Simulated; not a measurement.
# Mn3Al: tests of the settings, part 2 of 4

The task, for Mn3Al: relax the cell with several choices of dispersion correction.

DFT r2SCAN, scalar-relativistic, plane waves, PAW for the base; runs at other levels say so in their headings and inputs. Earlier steps stand in the parts before. Steps at another level of theory say so in their titles or inputs.

### 4 Relaxing with dispersion correction D3(BJ)+ATM

input.yaml

```yaml
crystal:
  lattice:
    - [0.0, 2.858028, 2.858028]
    - [2.858028, 0.0, 2.858028]
    - [2.858028, 2.858028, 0.0]
  atoms:
    - { symbol: Mn, position: [0.75, 0.75, 0.75], spin: 3.23 }
    - { symbol: Mn, position: [0.25, 0.25, 0.25], spin: 3.23 }
    - { symbol: Mn, position: [0.0, 0.0, 0.0], spin: 0.24 }
    - { symbol: Al, position: [0.5, 0.5, 0.5] }
basis:
  ecutwfc: 500
kpoints:
  mp_grid: { grid: [12, 12, 12] }
hamiltonian:
  xc: r2scan
  dispersion: d3bjatm
scf:
  occupations: { method: gaussian, width: 0.1 }
output:
  forces: true
  stress: true
  eigenvalues: true
  populations: true
magnetization:
  spin_polarized: true
relax:
  adjacent_minimum: "off"
  f_tol: 0.01
  max_steps: 60
  cell: { stress_tol: 0.05 }
```

Run with:

```
> dft run input.yaml --threads 1 --pin off --max-ram 2560MiB --backend cpu --events-out ev --progress --plain --runs-dir out
```

Standard output:

```text
Warning: RAYON_NUM_THREADS=1 ignored (pool sized by the plan → 1); use --threads N
Engine: dft, x86_64-unknown-linux-gnu
Pseudopotentials: kind: paw
Pseudopotential: Mn, paw, valence charge 15, recommended cutoff 500 eV (meta_gga), Mn.paw
Pseudopotential: Al, paw, valence charge 3, recommended cutoff 500 eV (meta_gga), Al.paw
Functional definition: r2SCAN
  parameter k0 = 0.174
  parameter k1 = 0.065
  parameter a1 = 4.9479
  exchange = r2scan_x(k0 = k0, k1 = k1, a1 = a1)
  correlation = r2scan_c
Crystal: 4 atoms, lattice volume = 46.691 Å³
Basis set: ecut = 500 eV, 1243 PW (Γ), exchange–correlation on 120×120×120 points (64 copies of the dense FFT grid, shifted against one another)
Bands: 33, of which v1, the nominal top of the filled ones, is band 24 counted from 1 (23 counted from 0)
Symmetry: 48 space group operations
Space group: Fm-3m (ITA 225), of the structure as read, at distance tolerance 3.6e-5 Å
Magnetic group: BNS 225.116 (UNI 1618), of the structure as read, at distance tolerance 3.6e-5 Å
k-points: 72 of 1728
Non-local potential: Mn, projectors of the file, l = 0: 3, l = 1: 2, l = 2: 3, l = 3: 1
Non-local potential: Al, projectors of the file, l = 0: 2, l = 1: 2, l = 2: 1
PAW form: soft (Blöchl's): semilocal exchange-correlation on the pseudo side does not see the compensation charge
PAW frozen core: Mn, regenerated for the run's functional (the file was generated under x = pbe(κ = 0.804, μ = 0.2195149727645171), c = pbe(β = 0.06672455060314922))
PAW frozen core: Al, regenerated for the run's functional (the file was generated under x = pbe(κ = 0.804, μ = 0.2195149727645171), c = pbe(β = 0.06672455060314922))
PAW one-centre angular grid: Mn, 590 points (default); XC on 160 Gauss nodes
PAW one-centre angular grid: Al, 302 points (default); XC on 160 Gauss nodes
Initial density: superposition of atomic densities (chi_scale 0.1, normalization cell)
Starting moments: Σ|m| = 6.7 μB on 3 of 4 sites
Initial wavefunctions: pseudopotential atomic-orbital guess
Functional: x = r2scan, c = r2scan; τ floored in thin density (d = 2e-4 eV/Å³)
SCF iter   1: F=—  HF=-12251.698836 eV  |F-HF|=—  |Δ(HF+E_count)|=         —  Δρ=5.40e-2 (↑5.40e-2 ↓5.21e-2)  dr2=3.62e0  dr2_τ=2.29e-2  dr2_m=1.13e-1  M=5.858 μB ∫|m|=6.319 μB  β_m=1.00  ethr=3.10e-3  ⟨swp⟩=5.1  Hψ=16088  notcnv=0
Mixer restart at iter 1: flushing history
preconditioner: auto → Kerker (q_TF=auto, 2.741 Å⁻¹)  [metal: Δε(μ)=0.014 eV  Ē_g=6.685 eV  σ=0.100 eV  W_gap=0.08  n_scr=14 (ndim 8)  ℏωp=26.6 eV  f_vac=0.000  D(μ)=4.63/eV (n_scr^D=58)]
spin=Collinear: Kerker preconditioning applied to the charge; magnetization (m = ρ↑ − ρ↓) channel mixes plain (no charge-response kernel on spin).
SCF iter   2: F=—  HF=-12250.783788 eV  |F-HF|=—  |Δ(HF+E_count)|=   9.15e-1  Δρ=2.85e-2 (↑1.58e-2 ↓2.85e-2)  dr2=5.18e-1  dr2_τ=1.25e-2  dr2_m=1.03e-1  M=5.927 μB ∫|m|=6.780 μB  β_m=1.00  ethr=3.10e-3  ⟨swp⟩=3.2  Hψ=10052  notcnv=0  defer=243  κ⁻¹=1.0e0(r=1)
SCF iter   3: F=—  HF=-12251.558159 eV  |F-HF|=—  |Δ(HF+E_count)|=   7.74e-1  Δρ=1.50e-2 (↑1.50e-2 ↓1.05e-2)  dr2=2.61e-1  dr2_τ=1.32e-3  dr2_m=1.71e-2  M=5.973 μB ∫|m|=7.058 μB  β_m=1.00  ethr=1.08e-3  ⟨swp⟩=2.0  Hψ=9276  notcnv=0  defer=245  κ⁻¹=6.3e-2(r=2)
SCF iter   4: F=—  HF=-12252.292282 eV  |F-HF|=—  |Δ(HF+E_count)|=         —  Δρ=1.84e-2 (↑1.84e-2 ↓1.27e-2)  dr2=1.97e-1  dr2_τ=1.52e-3  dr2_m=5.08e-2  M=5.947 μB ∫|m|=7.260 μB  β_m=1.00  ethr=5.44e-4  ⟨swp⟩=2.3  Hψ=6806  notcnv=0  defer=249
Mixer restart at iter 4: flushing history
SCF iter   5: F=—  HF=-12252.939299 eV  |F-HF|=—  |Δ(HF+E_count)|=         —  Δρ=3.37e-2 (↑3.37e-2 ↓1.93e-2)  dr2=1.02e0  dr2_τ=2.33e-3  dr2_m=4.39e-2  M=6.055 μB ∫|m|=7.416 μB  β_m=1.00  ethr=1.04e-4  ⟨swp⟩=2.3  Hψ=9521  notcnv=0  defer=250
Mixer restart at iter 5: flushing history
SCF iter   6: F=—  HF=-12252.896565 eV  |F-HF|=—  |Δ(HF+E_count)|=   4.27e-2  Δρ=1.48e-2 (↑1.11e-2 ↓1.48e-2)  dr2=3.04e-1  dr2_τ=4.19e-3  dr2_m=1.00e-2  M=6.026 μB ∫|m|=7.333 μB  β_m=1.00  ethr=1.04e-4  ⟨swp⟩=2.9  Hψ=10607  notcnv=0  defer=265  κ⁻¹=1.0e0(r=1)
SCF iter   7: F=—  HF=-12252.948450 eV  |F-HF|=—  |Δ(HF+E_count)|=   5.19e-2  Δρ=4.92e-3 (↑4.86e-3 ↓4.92e-3)  dr2=6.55e-2  dr2_τ=1.57e-4  dr2_m=2.00e-3  M=6.004 μB ∫|m|=7.251 μB  β_m=1.00  ethr=1.04e-4  ⟨swp⟩=2.2  Hψ=8912  notcnv=0  defer=266  κ⁻¹=1.2e-1(r=2)
SCF iter   8: F=—  HF=-12252.946476 eV  |F-HF|=—  |Δ(HF+E_count)|=   1.97e-3  Δρ=2.97e-3 (↑2.74e-3 ↓2.97e-3)  dr2=2.06e-2  dr2_τ=1.42e-4  dr2_m=2.17e-4  M=5.999 μB ∫|m|=7.199 μB  β_m=1.00  ethr=1.04e-4  ⟨swp⟩=2.0  Hψ=7075  notcnv=0  defer=263  κ⁻¹=4.2e-3(r=3)
SCF iter   9: F=—  HF=-12252.937895 eV  |F-HF|=—  |Δ(HF+E_count)|=   8.58e-3  Δρ=1.47e-3 (↑1.47e-3 ↓1.22e-3)  dr2=2.04e-3  dr2_τ=2.78e-5  dr2_m=8.94e-5  M=6.002 μB ∫|m|=7.150 μB  β_m=1.00  ethr=4.29e-5  ⟨swp⟩=2.0  Hψ=7513  notcnv=0  defer=263  κ⁻¹=5.2e-4(r=4)
SCF iter  10: F=—  HF=-12252.943646 eV  |F-HF|=—  |Δ(HF+E_count)|=   5.75e-3  Δρ=1.11e-3 (↑1.11e-3 ↓7.01e-4)  dr2=1.30e-3  dr2_τ=7.82e-6  dr2_m=3.11e-5  M=6.002 μB ∫|m|=7.153 μB  β_m=1.00  ethr=4.26e-6  ⟨swp⟩=2.0  Hψ=9210  notcnv=0  defer=263  κ⁻¹=1.2e-4(r=5)
SCF iter  11: F=—  HF=-12252.945466 eV  |F-HF|=—  |Δ(HF+E_count)|=   1.82e-3  Δρ=5.02e-4 (↑5.02e-4 ↓4.31e-4)  dr2=2.96e-4  dr2_τ=3.44e-6  dr2_m=1.69e-5  M=6.002 μB ∫|m|=7.164 μB  β_m=1.00  ethr=2.71e-6  ⟨swp⟩=2.0  Hψ=6682  notcnv=0  defer=263  κ⁻¹=5.8e-5(r=6)
SCF iter  12: F=—  HF=-12252.945237 eV  |F-HF|=—  |Δ(HF+E_count)|=   2.29e-4  Δρ=3.05e-4 (↑3.05e-4 ↓2.27e-4)  dr2=5.97e-5  dr2_τ=9.00e-7  dr2_m=2.22e-6  M=6.001 μB ∫|m|=7.168 μB  β_m=1.00  ethr=6.17e-7  ⟨swp⟩=2.0  Hψ=7353  notcnv=0  defer=263  κ⁻¹=7.5e-6(r=7)
SCF iter  13: F=—  HF=-12252.945479 eV  |F-HF|=—  |Δ(HF+E_count)|=   2.42e-4  Δρ=2.24e-4 (↑2.24e-4 ↓2.12e-4)  dr2=4.81e-5  dr2_τ=2.76e-7  dr2_m=4.91e-6  M=6.002 μB ∫|m|=7.166 μB  β_m=1.00  ethr=1.24e-7  ⟨swp⟩=2.0  Hψ=8279  notcnv=0  defer=263  κ⁻¹=2.2e-6(r=8)
SCF iter  14: F=—  HF=-12252.945531 eV  |F-HF|=—  |Δ(HF+E_count)|=   5.17e-5  Δρ=9.43e-5 (↑8.70e-5 ↓9.43e-5)  dr2=9.99e-6  dr2_τ=6.85e-8  dr2_m=4.35e-7  M=6.002 μB ∫|m|=7.166 μB  β_m=1.00  ethr=1.00e-7  ⟨swp⟩=2.0  Hψ=6382  notcnv=0  defer=263  κ⁻¹=4.2e-6(r=8)
SCF iter  15: F=—  HF=-12253.627144 eV  |F-HF|=—  |Δ(HF+E_count)|=         —  Δρ=8.14e-2 (↑8.14e-2 ↓5.91e-2)  dr2=1.65e-1  dr2_τ=3.13e-2  dr2_m=2.08e0  M=4.163 μB ∫|m|=5.479 μB  β_m=1.00  ethr=2.08e-8  ⟨swp⟩=2.0  Hψ=6454  notcnv=0  defer=263
Mixer restart at iter 15: flushing history
SCF iter  16: F=—  HF=-12252.916275 eV  |F-HF|=—  |Δ(HF+E_count)|=   7.11e-1  Δρ=4.91e-2 (↑4.91e-2 ↓1.60e-2)  dr2=4.52e-1  dr2_τ=7.08e-3  dr2_m=4.26e-1  M=5.027 μB ∫|m|=6.186 μB  β_m=1.00  ethr=1.04e-4  ⟨swp⟩=3.0  Hψ=10502  notcnv=0  defer=263
SCF iter  17: F=—  HF=-12252.832539 eV  |F-HF|=—  |Δ(HF+E_count)|=   8.37e-2  Δρ=2.41e-2 (↑2.41e-2 ↓8.66e-3)  dr2=9.36e-2  dr2_τ=2.98e-3  dr2_m=1.04e-1  M=5.513 μB ∫|m|=6.600 μB  β_m=1.00  ethr=1.04e-4  ⟨swp⟩=2.5  Hψ=10591  notcnv=0  defer=272  κ⁻¹=1.0e0(r=1)
SCF iter  18: F=—  HF=-12252.737614 eV  |F-HF|=—  |Δ(HF+E_count)|=   9.49e-2  Δρ=5.44e-3 (↑5.44e-3 ↓3.93e-3)  dr2=8.68e-3  dr2_τ=2.68e-4  dr2_m=1.97e-3  M=5.909 μB ∫|m|=6.985 μB  β_m=1.00  ethr=1.04e-4  ⟨swp⟩=2.3  Hψ=9265  notcnv=0  defer=272  κ⁻¹=2.6e-2(r=2)
SCF iter  19: F=—  HF=-12252.838947 eV  |F-HF|=—  |Δ(HF+E_count)|=   1.01e-1  Δρ=3.49e-3 (↑3.49e-3 ↓3.05e-3)  dr2=4.04e-3  dr2_τ=1.03e-4  dr2_m=1.12e-3  M=5.957 μB ∫|m|=7.065 μB  β_m=1.00  ethr=1.81e-5  ⟨swp⟩=2.0  Hψ=9610  notcnv=0  defer=269  κ⁻¹=3.1e-3(r=3)
SCF iter  20: F=—  HF=-12252.923272 eV  |F-HF|=—  |Δ(HF+E_count)|=   8.43e-2  Δρ=1.42e-3 (↑1.22e-3 ↓1.42e-3)  dr2=1.82e-3  dr2_τ=2.09e-5  dr2_m=1.52e-4  M=5.988 μB ∫|m|=7.134 μB  β_m=1.00  ethr=8.41e-6  ⟨swp⟩=2.1  Hψ=9428  notcnv=0  defer=265  κ⁻¹=7.6e-4(r=4)
SCF iter  21: F=—  HF=-12252.945109 eV  |F-HF|=—  |Δ(HF+E_count)|=   2.18e-2  Δρ=1.83e-3 (↑1.83e-3 ↓1.62e-3)  dr2=8.88e-4  dr2_τ=1.91e-5  dr2_m=1.13e-3  M=5.992 μB ∫|m|=7.143 μB  β_m=1.00  ethr=3.80e-6  ⟨swp⟩=2.0  Hψ=9400  notcnv=0  defer=261  κ⁻¹=5.5e-4(r=5)
SCF iter  22: F=—  HF=-12252.945153 eV  |F-HF|=—  |Δ(HF+E_count)|=   4.42e-5  Δρ=1.49e-3 (↑1.49e-3 ↓1.44e-3)  dr2=7.22e-4  dr2_τ=1.56e-5  dr2_m=8.14e-4  M=5.996 μB ∫|m|=7.149 μB  β_m=1.00  ethr=1.85e-6  ⟨swp⟩=2.1  Hψ=7978  notcnv=0  defer=260  κ⁻¹=3.1e-5(r=6)
SCF iter  23: F=—  HF=-12252.945357 eV  |F-HF|=—  |Δ(HF+E_count)|=   2.03e-4  Δρ=9.47e-4 (↑9.47e-4 ↓8.07e-4)  dr2=1.75e-4  dr2_τ=5.24e-6  dr2_m=2.89e-4  M=6.000 μB ∫|m|=7.156 μB  β_m=1.00  ethr=1.50e-6  ⟨swp⟩=2.1  Hψ=7924  notcnv=0  defer=260  κ⁻¹=1.4e-5(r=7)
SCF iter  24: F=—  HF=-12252.945272 eV  |F-HF|=—  |Δ(HF+E_count)|=   8.43e-5  Δρ=4.11e-4 (↑4.11e-4 ↓3.63e-4)  dr2=1.06e-4  dr2_τ=1.63e-6  dr2_m=3.34e-5  M=6.005 μB ∫|m|=7.167 μB  β_m=1.00  ethr=3.64e-7  ⟨swp⟩=2.0  Hψ=8184  notcnv=0  defer=260  κ⁻¹=4.5e-6(r=8)
SCF iter  25: F=—  HF=-12252.945295 eV  |F-HF|=—  |Δ(HF+E_count)|=         —  Δρ=3.81e-4 (↑3.68e-4 ↓3.81e-4)  dr2=4.35e-5  dr2_τ=1.41e-6  dr2_m=4.65e-5  M=6.004 μB ∫|m|=7.166 μB  ethr=2.20e-7  ⟨swp⟩=2.2  Hψ=5965  notcnv=0  defer=260
Mixer restart at iter 25: flushing history
SCF iter  26: F=—  HF=-12252.945525 eV  |F-HF|=—  |Δ(HF+E_count)|=         —  Δρ=2.72e-5 (↑2.14e-5 ↓2.72e-5)  dr2=5.18e-7  dr2_τ=1.12e-8  dr2_m=4.09e-8  M=6.002 μB ∫|m|=7.165 μB  β_m=1.00  ethr=2.08e-8  ⟨swp⟩=3.7  Hψ=9802  notcnv=0  defer=200
SCF iter  27: F=—  HF=-12252.945527 eV  |F-HF|=—  |Δ(HF+E_count)|=   1.53e-6  Δρ=2.19e-5 (↑1.73e-5 ↓2.19e-5)  dr2=4.09e-7  dr2_τ=6.47e-9  dr2_m=2.08e-8  M=6.002 μB ∫|m|=7.165 μB  β_m=1.00  ethr=1.08e-9  ⟨swp⟩=2.0  Hψ=7299  notcnv=0  defer=200  κ⁻¹=1.0e0(r=1)
SCF iter  28: F=—  HF=-12252.945529 eV  |F-HF|=—  |Δ(HF+E_count)|=   1.88e-6  Δρ=1.55e-5 (↑1.17e-5 ↓1.55e-5)  dr2=3.08e-7  dr2_τ=1.84e-9  dr2_m=7.98e-9  M=6.002 μB ∫|m|=7.166 μB  β_m=1.00  ethr=8.52e-10  ⟨swp⟩=2.0  Hψ=8232  notcnv=0  defer=201  κ⁻¹=1.3e-2(r=2)
SCF iter  29: F=—  HF=-12252.945529 eV  |F-HF|=—  |Δ(HF+E_count)|=   4.72e-7  Δρ=1.12e-5 (↑1.12e-5 ↓4.61e-6)  dr2=9.32e-8  dr2_τ=7.29e-10  dr2_m=8.25e-9  M=6.002 μB ∫|m|=7.166 μB  β_m=1.00  ethr=6.41e-10  ⟨swp⟩=2.0  Hψ=7258  notcnv=0  defer=201  κ⁻¹=2.6e-3(r=3)
SCF iter  30: F=—  HF=-12252.945529 eV  |F-HF|=—  |Δ(HF+E_count)|=   3.78e-8  Δρ=5.63e-6 (↑5.63e-6 ↓3.20e-6)  dr2=2.65e-8  dr2_τ=2.94e-10  dr2_m=3.45e-9  M=6.002 μB ∫|m|=7.166 μB  β_m=1.00  ethr=1.94e-10  ⟨swp⟩=2.2  Hψ=6635  notcnv=0  defer=201  κ⁻¹=2.4e-3(r=4)
SCF iter  31: F=-12252.945529 eV  HF=-12252.945529 eV  |F-HF|=4.93e-9  |Δ(HF+E_count)|=   3.75e-8  Δρ=2.87e-6 (↑2.50e-6 ↓2.87e-6)  dr2=8.63e-9  dr2_τ=1.10e-10  dr2_m=1.28e-10  M=6.002 μB ∫|m|=7.166 μB  ethr=5.51e-11  ⟨swp⟩=5.9  Hψ=19524  notcnv=0
SCF 1 converged in 31 iterations: F = -12252.945529 eV  dr2 = 8.63e-9
relax step   1: F+E_penalty+E_count = -12252.94552912 eV  Δ(F+E_penalty+E_count) = +0.000e0 eV  max|allowed force component| = 4.915e-18 eV/Å  Δτ_max = 0.0000 Å  P = +16.501 GPa  Ω = 46.691 Å³  (31 SCF iters, dr2 threshold 1.00e-7 eV, accepted)
[... from here on, the SCF cycles and remarks between the steps are left out ...]
relax step   2: F+E_penalty+E_count = -12253.13627697 eV  Δ(F+E_penalty+E_count) = -1.907e-1 eV  max|allowed force component| = 1.735e-17 eV/Å  Δτ_max = 0.0000 Å  P = +6.994 GPa  Ω = 49.346 Å³  energy of the carried Pulay correction = -1.155e-3 eV  (14 SCF iters, dr2 threshold 4.00e-7 eV, accepted)
relax step   3: F+E_penalty+E_count = -12253.18827297 eV  Δ(F+E_penalty+E_count) = -5.200e-2 eV  max|allowed force component| = 1.446e-17 eV/Å  Δτ_max = 0.0000 Å  P = +1.178 GPa  Ω = 51.500 Å³  energy of the carried Pulay correction = -2.046e-3 eV  (13 SCF iters, dr2 threshold 4.00e-7 eV, accepted)
relax step   4: F+E_penalty+E_count = -12253.18995211 eV  Δ(F+E_penalty+E_count) = -1.679e-3 eV  max|allowed force component| = 1.294e-17 eV/Å  Δτ_max = 0.0000 Å  P = +0.013 GPa  Ω = 52.011 Å³  energy of the carried Pulay correction = -2.251e-3 eV  (12 SCF iters, dr2 threshold 4.00e-7 eV, accepted)
relax step   5: F+E_penalty+E_count = -12253.19302895 eV  Δ(F+E_penalty+E_count) = -3.077e-3 eV  max|allowed force component| = 1.612e-17 eV/Å  Δτ_max = 0.0000 Å  P = +0.061 GPa  Ω = 52.011 Å³  stress off target by 6.07e-2 GPa  SCF on the basis re-selected at this cell (its energy is not comparable with the rows above)  (14 SCF iters)
relax step   6: F+E_penalty+E_count = -12253.19302251 eV  Δ(F+E_penalty+E_count) = +6.438e-6 eV  max|allowed force component| = 1.193e-17 eV/Å  Δτ_max = 0.0000 Å  P = +0.000 GPa  Ω = 52.038 Å³  energy of the carried Pulay correction = -1.159e-5 eV  (9 SCF iters, dr2 threshold 9.21e-9 eV, accepted)
relax step   7: F+E_penalty+E_count = -12253.19304423 eV  Δ(F+E_penalty+E_count) = -2.172e-5 eV  max|allowed force component| = 1.648e-17 eV/Å  Δτ_max = 0.0000 Å  P = +0.001 GPa  Ω = 52.038 Å³  stress off target by 1.02e-3 GPa  SCF on the basis re-selected at this cell (its energy is not comparable with the rows above)  (12 SCF iters)
basis re-selected at this cell: Δ(F+E_penalty+E_count) = -2.172e-5 eV, ΔP = +0.001 GPa vs the last step (what re-selecting the basis moved, of the pressure what is left beyond the Pulay correction that the steps carried, after the strain that the cell walked since its last selection, with what the two solves' SCF thresholds leave and, on support functions, any second-order correction that the steps lacked; it is no measure of the basis error at this ecutwfc). This SCF's stress stands 1.02e-3 GPa from its target on what of the cell is left free (relax.cell.stress_tol is 5.00e-2 GPa) and its largest allowed force component is 1.65e-17 eV/Å (relax.f_tol is 1.00e-2 eV/Å): within both
an SCF from ferrimagnetic starting moments (-3.35, 3.35, -2.00, 0.00 Bohr magnetons, atom by atom) was not made, so that it is not known whether that order lies lower: the deck asks for what bars it, or types moments that do (magnetization.spin_polarized, in the input reference, names some of the keys), or the run goes by scf.lower_state_search: light, the default, which as a rule tries one only behind a close that has lost an order of both signs, or on which an open d or half-filled 4f shell of a PAW file has lost a moment that was set nearer to Hund's than to what is left; or, under a Hubbard U, one that names an f shell that the input leaves bare beside given moments, or a larger moment for a shell of low spin that is given one. standard, with a start from the atoms, tries one behind each close (in a relaxation, ahead of its steps or at their end). To set out from that order, type those moments (crystal.atoms[].spin; where shells were raised to Hund's moment, beside crystal.symmetry.detect: false) under scf.lower_state_search: light. The bands of the close that named these starting moments, or of the one ahead of a search that led to it (under cold or Methfessel-Paxton smearing those of the Gaussian ahead of it) read a cost of +1039.57 meV for the turn to them, carried on from a small turn (+1039.57 by the pairs of d shells alone)
SCF converged after 12 iterations
Stability not checked: this state was not tested for a lower state beside it, because the mixer in use, unlike msr1, does not test its closes by its own steps (another_mixer; see scf.mixing.algorithm and scf.lower_state_search)
Magnetization: 6.2089 μB (27.1044 up, 20.8956 down)
Absolute magnetization: 8.4726 μB (∫|ρ↑−ρ↓|, with the PAW one-centre terms)
Spin contamination: 1.3702 ħ² per cell (⟨S²⟩ above its minimum at these occupations)
Per-site moments (μB) at R_I (Å): [(3.293459050590441, 1.058567392368412), (3.293459050590441, 1.0585673923684122), (-0.23911543696331178, 1.0585673923684122), (-0.09060118997307572, 1.058567392368412)]
Free energy (F): -12253.193044 eV
Harris-Foulkes:  -12253.193044 eV  (|F-HF|=2.36e-11)
Internal energy: -12253.181711 eV  (E = F + TS)
E sigma→0 (E₀):  -12253.187377 eV
Entropy (-TS):   -0.011334 eV (-2.833 meV/atom)
Fermi energy:    15.039786 eV
--- Per-component energies (eV) ---
  E_band       = -734.905084
  E_kinetic    = 938.146953
  E_local      = -6182.697303  (includes V_loc(G=0)·N_el)
  E_nonlocal   = 744.592168
  E_hartree    = 2599.513829
  E_xc         = -367.210303
  E_vxc        = -517.577677  (∫ρ·V_xc dr)
  E_paw        = -4407.146321  (= ΣΔE_a)
  E_vpaw       = -950.922860  (= ΣTr[D̂ρ^β])
  E_aug_tail   = -0.000014  (compensation charges beyond the density's cutoff)
  E_vtau       = 34.526193  (kinetic-family band-sum trace: ∫τ·v_τ [+ j·A + Jᵃ·Aᵃ] dr)
  E_ewald      = -5576.948082
  E_disp       = -0.523400  (pairwise vdW)
  E_core_change = -0.909237  (= ΣΔE_core)
  E_smearing   = -0.011334  (= −TS)
  E_closure    = -0.000000  (closes the sum)
  Σ components = -12253.193044   (vs F -12253.193044, Δ=0.00e0)
--- Forces (eV/Å), atoms counted from 1 ---
  atom   1  Mn     0.00000000     0.00000000     0.00000000
  atom   2  Mn     0.00000000    -0.00000000    -0.00000000
  atom   3  Mn    -0.00000000     0.00000000    -0.00000000
  atom   4  Al    -0.00000000    -0.00000000    -0.00000000
  max |Σ_I F_I| component: 9.25e-18 eV/Å
--- Stress (GPa, compression-positive) ---
        0.001024       0.000000       0.000000
        0.000000       0.001024       0.000000
        0.000000       0.000000       0.001024
  P = ⅓ Tr σ = 0.0010 GPa (0.010 kbar)
--- Band table (eV; the first three rows and the last of 144) ---
  k-point 0 ↑: bands = ["-69.3750", "-69.3588", "-66.7523", "-36.8728", "-36.8728", "-36.8728", "-36.8239", "-36.8239", "-36.8239", "-34.2861", "-34.2861", "-34.2861", "5.1904", "10.4673", "10.4673", "10.6440", "10.6440", "10.6440", "12.7288", "12.7288", "12.7288", "13.6015", "13.6015", "14.2196", "14.2196", "14.3434", "14.3434", "14.3434", "20.2325", "20.2325", "20.2325", "20.9480", "20.9480"]
[... 3 lines left out ...]
--- Relaxed structure (5 steps of the walk, 5 accepted, 2 SCFs on fresh bases) ---
  F+E_penalty+E_count = -12253.19304423 eV   max|allowed force component| = 1.648e-17 eV/Å   (the final SCF, on the basis selected at the relaxed cell)
  cell:  # Å, volume = 52.0381 Å³
    - [1.1456625425218666e-33, 2.963220213038851, 2.963220213038851]
    - [2.963220213038851, 4.577873440799643e-34, 2.963220213038851]
    - [2.963220213038851, 2.963220213038851, -4.331066227961251e-34]
  atoms:
    - { symbol: Mn, position: [0.7499999999999999, 0.7499999999999999, 0.7499999999999999] }
    - { symbol: Mn, position: [0.25, 0.25, 0.25] }
    - { symbol: Mn, position: [-1.1637718777309686e-33, 9.045487107258666e-35, 9.482474976028208e-34] }
    - { symbol: Al, position: [0.5, 0.5, 0.5] }
--- Löwdin populations: 4 sites ---
  site symbol       q [e]    m [muB]
     0     Mn     14.4023     3.5163
     1     Mn     14.4023     3.5163
     2     Mn     14.6113    -0.4015
     3     Al      4.0160    -0.2878
  spilling = 0.011837 (of n_electrons = 48.000000)
```

Wall time 2.7 min (1 thread of Intel Xeon 6975P-C (Granite Rapids), shared host); peak memory 0.74 GiB.

The steps of the relaxation:

```
step  E - E(step 1) (eV/cell)  largest force component (eV/Å)  pressure (GPa)  volume (Å³)
   1                   0.0000                          0.0000           16.50        46.69
   2                  -0.1907                          0.0000            6.99        49.35
   3                  -0.2427                          0.0000            1.18        51.50
   4                  -0.2444                          0.0000            0.01        52.01
   5                  -0.2475                          0.0000            0.06        52.01
   6                  -0.2475                          0.0000            0.00        52.04
   7                  -0.2475                          0.0000            0.00        52.04
```

Step 1 is the start. Steps 5, 7 each repeat the geometry before them on a plane-wave basis chosen anew, so the energy can jump there without any move.

Lengths and angles in the start's conventional setting:

|  | before | after | change |
| --- | --- | --- | --- |
| a (Å) | 5.716 | 5.926 | +3.7 % |
| b (Å) | 5.716 | 5.926 | +3.7 % |
| c (Å) | 5.716 | 5.926 | +3.7 % |
| volume (Å³/atom) | 11.67 | 13.01 | +11.5 % |
| shortest distance (Å) | 2.475 | 2.566 | +3.7 % |
| space group (0.01 Å) | Fm-3m | Fm-3m | same |

Forces and stress were held to the start's 48 operations: a distortion of lower symmetry was not tested.

This run gives -3063.2968 eV/atom at zero smearing, volume 13.01 Å³/atom and no gap on the mesh. Site moments in spheres: Mn +3.29 (×2), Mn -0.24, Al -0.09 μB; cell moment 6.21 μB. 

[end of part 2 of 4]
